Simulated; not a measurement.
# CH₅BOSn: a spread of methods and bases

How do the results and run time of CH₅BOSn respond when the settings are drawn wide?

Computed with an electronic-structure code, Gaussian basis. Level: the settings change from run to run.

## (1) The molecule

The geometry comes from an earlier relaxation with PBE0-D4 in a triple-zeta def2 set; it is a stationary point, not always the lowest conformer. Sn takes a core potential in def2 sets; no spin-orbit term is included.

SMILES `[BH]1C[O][SnH2]1`, 9 atoms, charge 0, spin multiplicity 1.

Atoms are counted from 1 here; the program's logs count them from 0.

Bond lengths: B1–C2 1.556 Å, B1–Sn4 2.254 Å, B1–H5 1.191 Å, C2–O3 1.424 Å, C2–H6 1.107 Å, C2–H7 1.107 Å, O3–Sn4 2.026 Å, Sn4–H8 1.712 Å, Sn4–H9 1.712 Å. Angles: C2–B1–Sn4 85.0°, C2–B1–H5 131.5°, Sn4–B1–H5 143.5°, B1–C2–O3 108.8°, B1–C2–H6 110.5°, B1–C2–H7 110.4°, O3–C2–H6 111.6°, O3–C2–H7 111.6°, H6–C2–H7 104.0°, C2–O3–Sn4 97.5°, B1–Sn4–O3 68.7°, B1–Sn4–H8 124.8°, B1–Sn4–H9 124.8°, O3–Sn4–H8 110.2°, O3–Sn4–H9 110.2°, H8–Sn4–H9 107.7°.

As a file:

```
B     0.3992    0.9628   -0.5552
C     1.1789   -0.2223    0.0841
O     0.2426   -1.1467    0.6285
Sn   -1.4441   -0.1451    0.1201
H     0.7745    1.9441   -1.1156
H     1.8360   -0.7025   -0.6661
H     1.8799    0.1494    0.8560
H    -2.4260   -1.1171   -0.8909
H    -2.3523    0.2311    1.5219
```

## (2) r2SCAN50/def2-SVPD

Set apart from the defaults: a grid of angular degree 23.

Contents of in.yaml:

```yaml
crystal:
  periodic: [false, false, false]
  atoms:
    - {symbol: B, position_ang: [0.399195, 0.962761, -0.555223]}
    - {symbol: C, position_ang: [1.178861, -0.222260, 0.084105]}
    - {symbol: O, position_ang: [0.242566, -1.146676, 0.628494]}
    - {symbol: Sn, position_ang: [-1.444144, -0.145076, 0.120147]}
    - {symbol: H, position_ang: [0.774453, 1.944059, -1.115625]}
    - {symbol: H, position_ang: [1.836018, -0.702490, -0.666082]}
    - {symbol: H, position_ang: [1.879935, 0.149441, 0.855998]}
    - {symbol: H, position_ang: [-2.425987, -1.117134, -0.890870]}
    - {symbol: H, position_ang: [-2.352295, 0.231077, 1.521856]}
basis:
  gaussian: {orbitals: def2-SVPD, final_grid: {core_spheres: 8, valence_spheres: 7, degree: 23}}
hamiltonian: {xc: {name: r2SCAN50}}
output: {forces: true}
```

On the command line:

```sh
$ dft run in.yaml --threads 2 --pin off --events-out ev --progress --plain --max-ram 4352MiB
```

Output:

```text
Functional definition: r2SCAN50
  name "r2SCAN50"
  cite "Bursch, Neugebauer, Ehlert & Grimme, J. Chem. Phys. 156, 134105 (2022) doi:10.1063/5.0086040"
  cite "Furness, Kaplan, Ning, Perdew & Sun, J. Phys. Chem. Lett. 11, 8208 (2020) doi:10.1021/acs.jpclett.0c02405"
  cite "Furness, Kaplan, Ning, Perdew & Sun, J. Phys. Chem. Lett. 11, 9248 (2020) doi:10.1021/acs.jpclett.0c03077"
  parent r2scan
  parameter a = 0.5
  parameter k0 = 0.174
  parameter k1 = 0.065
  parameter a1 = 4.9479
  exchange = (1 - a)*r2scan_x(k0 = k0, k1 = k1, a1 = a1) + a*exact_x
  correlation = r2scan_c
1445 factors; integrals over basis functions are off by at most 8.5e-4 eV
mean field evaluation 1: about -9661.4524 eV, gradient 4.5e1 eV
mean field evaluation 2: about -9656.3659 eV, gradient 6.8e1 eV
mean field evaluation 4: about -9665.8884 eV, gradient 2.8e0 eV
mean field evaluation 8: about -9666.0469 eV, gradient 1.7e-1 eV
mean field evaluation 16: about -9666.0469 eV, gradient 6.0e-5 eV
mean field -9666.04693985 eV, -355.2206731575 hartree, gradient 6.0e-5 eV, S^2 0.000000; 0 other end points of the search recorded, 0 dependent functions left out
the calculation of the forces begins
reference -9666.04694747 eV, -355.2206734377 hartree; 23, 23 occupied and 112, 112 virtual orbitals, 1445 factors
Total energy: -9666.04694747 eV, -355.2206734377 hartree
Atom 0 at     0.399195     0.962761    -0.555223 Å, force    -0.119462    -0.066098     0.039522 eV/Å
Atom 1 at     1.178861    -0.222260     0.084105 Å, force    -0.014585    -0.430962     0.242502 eV/Å
Atom 2 at     0.242566    -1.146676     0.628494 Å, force     0.375145     0.463033    -0.269722 eV/Å
Atom 3 at    -1.444144    -0.145076     0.120147 Å, force    -0.262294    -0.060339     0.041629 eV/Å
Atom 4 at     0.774453     1.944059    -1.115625 Å, force     0.013108     0.011752    -0.006544 eV/Å
Atom 5 at     1.836018    -0.702490    -0.666082 Å, force    -0.097836     0.044326     0.078790 eV/Å
Atom 6 at     1.879935     0.149441     0.855998 Å, force    -0.102350    -0.042506    -0.074830 eV/Å
Atom 7 at    -2.425987    -1.117134    -0.890870 Å, force     0.107552     0.100476     0.081996 eV/Å
Atom 8 at    -2.352295     0.231077     1.521856 Å, force     0.100722    -0.019683    -0.133344 eV/Å
Dipole moment:    -0.111498     0.455011    -0.250685 e Å
```

Run time: 3.7 s. Hardware: 2 threads of Arm Neoverse V2, shared host.

Largest force 0.654 eV/Å, dipole 2.55 D.

## (3) PBEsol/x2c-TZVPPall

Set apart from the defaults: atoms shaken by 0.03 Å, a point charge of 1.00 e beside it, high accuracy.

Contents of in.yaml:

```yaml
crystal:
  periodic: [false, false, false]
  atoms:
    - {symbol: B, position_ang: [0.396875, 0.957932, -0.530920]}
    - {symbol: C, position_ang: [1.127420, -0.247428, 0.088123]}
    - {symbol: O, position_ang: [0.193989, -1.152141, 0.657293]}
    - {symbol: Sn, position_ang: [-1.441339, -0.176005, 0.070136]}
    - {symbol: H, position_ang: [0.805305, 1.953651, -1.102367]}
    - {symbol: H, position_ang: [1.894952, -0.698714, -0.669341]}
    - {symbol: H, position_ang: [1.890811, 0.210578, 0.882614]}
    - {symbol: H, position_ang: [-2.429304, -1.110079, -0.879140]}
    - {symbol: H, position_ang: [-2.309350, 0.235711, 1.534158]}
basis:
  gaussian: {orbitals: x2c-TZVPPall, point_charges: [{charge: 1.00, position_ang: [4.442, -0.207, 0.613]}]}
hamiltonian: {xc: {name: PBEsol}}
accuracy: high
```

The command is unchanged.

Output:

```text
Functional definition: PBEsol
  name "PBEsol"
  cite "Perdew et al., Phys. Rev. Lett. 100, 136406 (2008) doi:10.1103/PhysRevLett.100.136406"
  cite "Perdew, Burke & Ernzerhof, Phys. Rev. Lett. 77, 3865 (1996) doi:10.1103/PhysRevLett.77.3865"
  parent pbesol
  exchange = pbesol_x
  correlation = pbesol_c
4012 factors; integrals over basis functions are off by at most 1.1e-8 eV
mean field evaluation 1: about -171798.8049 eV, gradient 6.9e1 eV
mean field evaluation 2: about -171633.8169 eV, gradient 2.3e2 eV
mean field evaluation 4: about -171807.9863 eV, gradient 3.1e1 eV
mean field evaluation 8: about -171809.7364 eV, gradient 5.0e-1 eV
mean field evaluation 16: about -171809.7299 eV, gradient 2.9e-4 eV
mean field -171809.72985538 eV, -6313.8911153677 hartree, gradient 4.2e-8 eV, S^2 0.000000; 0 other end points of the search recorded, 0 dependent functions left out
reference -171809.72985955 eV, -6313.8911155210 hartree; 37, 37 occupied and 186, 186 virtual orbitals, 4012 factors
Total energy: -171809.72985955 eV, -6313.8911155210 hartree
Relativity: scalar
```

Wall time 20 s (2 threads of Arm Neoverse V2, shared host); peak memory 1.3 GiB.

## (4) HSE06/def2-mTZVPP

Set apart from the defaults: coordinates scaled by 0.92, finite nuclei, D3(BJ) with three-body dispersion.

Contents of in.yaml:

```yaml
crystal:
  periodic: [false, false, false]
  atoms:
    - {symbol: B, position_ang: [0.367259, 0.885740, -0.510805]}
    - {symbol: C, position_ang: [1.084552, -0.204479, 0.077377]}
    - {symbol: O, position_ang: [0.223161, -1.054942, 0.578214]}
    - {symbol: Sn, position_ang: [-1.328612, -0.133470, 0.110535]}
    - {symbol: H, position_ang: [0.712496, 1.788534, -1.026375]}
    - {symbol: H, position_ang: [1.689136, -0.646291, -0.612796]}
    - {symbol: H, position_ang: [1.729540, 0.137485, 0.787518]}
    - {symbol: H, position_ang: [-2.231908, -1.027764, -0.819600]}
    - {symbol: H, position_ang: [-2.164112, 0.212590, 1.400108]}
basis:
  gaussian: {orbitals: def2-mTZVPP, nuclear_model: gaussian}
hamiltonian: {xc: {name: HSE06}, dispersion: d3bjatm}
output: {forces: true}
```

Launched as before.

Output:

```text
Functional definition: HSE06
  name "HSE06"
  cite "Heyd, Scuseria & Ernzerhof, J. Chem. Phys. 118, 8207 (2003) doi:10.1063/1.1564060"
  cite "Krukau, Vydrov, Izmaylov & Scuseria, J. Chem. Phys. 125, 224106 (2006) doi:10.1063/1.2404663"
  cite "Heyd & Scuseria, J. Chem. Phys. 120, 7274 (2004) doi:10.1063/1.1668634"
  cite "Ernzerhof & Perdew, J. Chem. Phys. 109, 3313 (1998) doi:10.1063/1.476928"
  cite "Perdew, Burke & Ernzerhof, Phys. Rev. Lett. 77, 3865 (1996) doi:10.1103/PhysRevLett.77.3865"
  parent pbe
  parameter a = 0.25
  parameter omega = 0.11/bohr
  # The whole range is PBE's own exchange, as in plane waves. The composition of these papers is wPBEh.
  exchange = pbe_x - a*pbe_x_sr(omega) + a*exact_x_sr(omega)
  correlation = pbe_c
1231 factors; integrals over basis functions are off by at most 1.0e-3 eV
96 factors; integrals over basis functions are off by at most 3.4e-7 eV
mean field evaluation 1: about -9656.4145 eV, gradient 6.7e1 eV
mean field evaluation 2: about -9581.8996 eV, gradient 1.8e2 eV
mean field evaluation 4: about -9665.3793 eV, gradient 1.4e1 eV
mean field evaluation 8: about -9665.9492 eV, gradient 6.3e-1 eV
mean field evaluation 16: about -9665.9503 eV, gradient 1.6e-4 eV
mean field -9665.95032198 eV, -355.2171225163 hartree, gradient 4.5e-5 eV, S^2 0.000000; 0 other end points of the search recorded, 0 dependent functions left out
the calculation of the forces begins
reference -9665.95037773 eV, -355.2171245652 hartree; 23, 23 occupied and 100, 100 virtual orbitals, 1231 factors
Total energy: -9666.07949451 eV, -355.2218695192 hartree
Atom 0 at     0.367259     0.885740    -0.510805 Å, force    -0.974740     2.425233    -1.326851 eV/Å
Atom 1 at     1.084552    -0.204479     0.077377 Å, force     1.408010     0.430744    -0.285744 eV/Å
Atom 2 at     0.223161    -1.054942     0.578214 Å, force    -0.085942    -6.125211     3.422986 eV/Å
Atom 3 at    -1.328612    -0.133470     0.110535 Å, force    -3.653783     1.746804    -0.865365 eV/Å
Atom 4 at     0.712496     1.788534    -1.026375 Å, force     1.023794     2.418413    -1.383623 eV/Å
Atom 5 at     1.689136    -0.646291    -0.612796 Å, force     2.464640    -1.430711    -2.552215 eV/Å
Atom 6 at     1.729540     0.137485     0.787518 Å, force     2.607497     1.364533     2.441689 eV/Å
Atom 7 at    -2.231908    -1.027764    -0.819600 Å, force    -1.448383    -1.399686    -1.487667 eV/Å
Atom 8 at    -2.164112     0.212590     1.400108 Å, force    -1.341095     0.569882     2.036791 eV/Å
Dipole moment:    -0.052683     0.294062    -0.162515 e Å
```

Run time: 3.4 s. Hardware: 2 threads of Arm Neoverse V2, shared host.

Largest force 7.017 eV/Å, dipole 1.63 D.

## (5) SPW92/ANO-RCC-VTZP

Contents of in.yaml:

```yaml
crystal:
  periodic: [false, false, false]
  atoms:
    - {symbol: B, position_ang: [0.399195, 0.962761, -0.555223]}
    - {symbol: C, position_ang: [1.178861, -0.222260, 0.084105]}
    - {symbol: O, position_ang: [0.242566, -1.146676, 0.628494]}
    - {symbol: Sn, position_ang: [-1.444144, -0.145076, 0.120147]}
    - {symbol: H, position_ang: [0.774453, 1.944059, -1.115625]}
    - {symbol: H, position_ang: [1.836018, -0.702490, -0.666082]}
    - {symbol: H, position_ang: [1.879935, 0.149441, 0.855998]}
    - {symbol: H, position_ang: [-2.425987, -1.117134, -0.890870]}
    - {symbol: H, position_ang: [-2.352295, 0.231077, 1.521856]}
basis:
  gaussian: {orbitals: ANO-RCC-VTZP}
hamiltonian: {xc: {name: SPW92}}
output: {forces: true}
```

Same command.

Output:

```text
Functional definition: SPW92
  name "SPW92"
  cite "Dirac, Proc. Camb. Phil. Soc. 26, 376 (1930) doi:10.1017/S0305004100016108"
  cite "Slater, Phys. Rev. 81, 385 (1951) doi:10.1103/PhysRev.81.385"
  cite "Perdew & Wang, Phys. Rev. B 45, 13244 (1992) doi:10.1103/PhysRevB.45.13244"
  exchange = slater_x
  correlation = pw_c
1628 factors; their error is unknown
mean field evaluation 1: about -171706.8826 eV, gradient 7.2e1 eV
mean field evaluation 2: about -171510.4356 eV, gradient 2.3e2 eV
mean field evaluation 4: about -171716.9718 eV, gradient 2.4e1 eV
mean field evaluation 8: about -171718.0879 eV, gradient 2.4e-1 eV
mean field evaluation 16: about -171718.0543 eV, gradient 5.4e-3 eV
mean field -171718.05427168 eV, -6310.5220998065 hartree, gradient 2.6e-5 eV, S^2 0.000000; 0 other end points of the search recorded, 0 dependent functions left out
the calculation of the forces begins
reference -171718.05436192 eV, -6310.5221031228 hartree; 37, 37 occupied and 191, 191 virtual orbitals, 1628 factors
Total energy: -171718.05436192 eV, -6310.5221031228 hartree
Relativity: scalar
Atom 0 at     0.399195     0.962761    -0.555223 Å, force     0.102746    -0.526015     0.290683 eV/Å
Atom 1 at     1.178861    -0.222260     0.084105 Å, force    -0.907396     0.272681    -0.125418 eV/Å
Atom 2 at     0.242566    -1.146676     0.628494 Å, force     0.161678    -0.027066     0.010489 eV/Å
Atom 3 at    -1.444144    -0.145076     0.120147 Å, force     0.213364     0.188188    -0.111795 eV/Å
Atom 4 at     0.774453     1.944059    -1.115625 Å, force     0.039548     0.173367    -0.097823 eV/Å
Atom 5 at     1.836018    -0.702490    -0.666082 Å, force     0.204352    -0.122288    -0.196457 eV/Å
Atom 6 at     1.879935     0.149441     0.855998 Å, force     0.215685     0.097996     0.197496 eV/Å
Atom 7 at    -2.425987    -1.117134    -0.890870 Å, force    -0.015595    -0.041427    -0.006729 eV/Å
Atom 8 at    -2.352295     0.231077     1.521856 Å, force    -0.014381    -0.015435     0.039555 eV/Å
Dipole moment:    -0.053308     0.372234    -0.206171 e Å
```

Wall time 8 s (2 threads of Arm Neoverse V2, shared host).

Largest force 0.956 eV/Å, dipole 2.06 D.

(Part 1 of 2 ends here.)
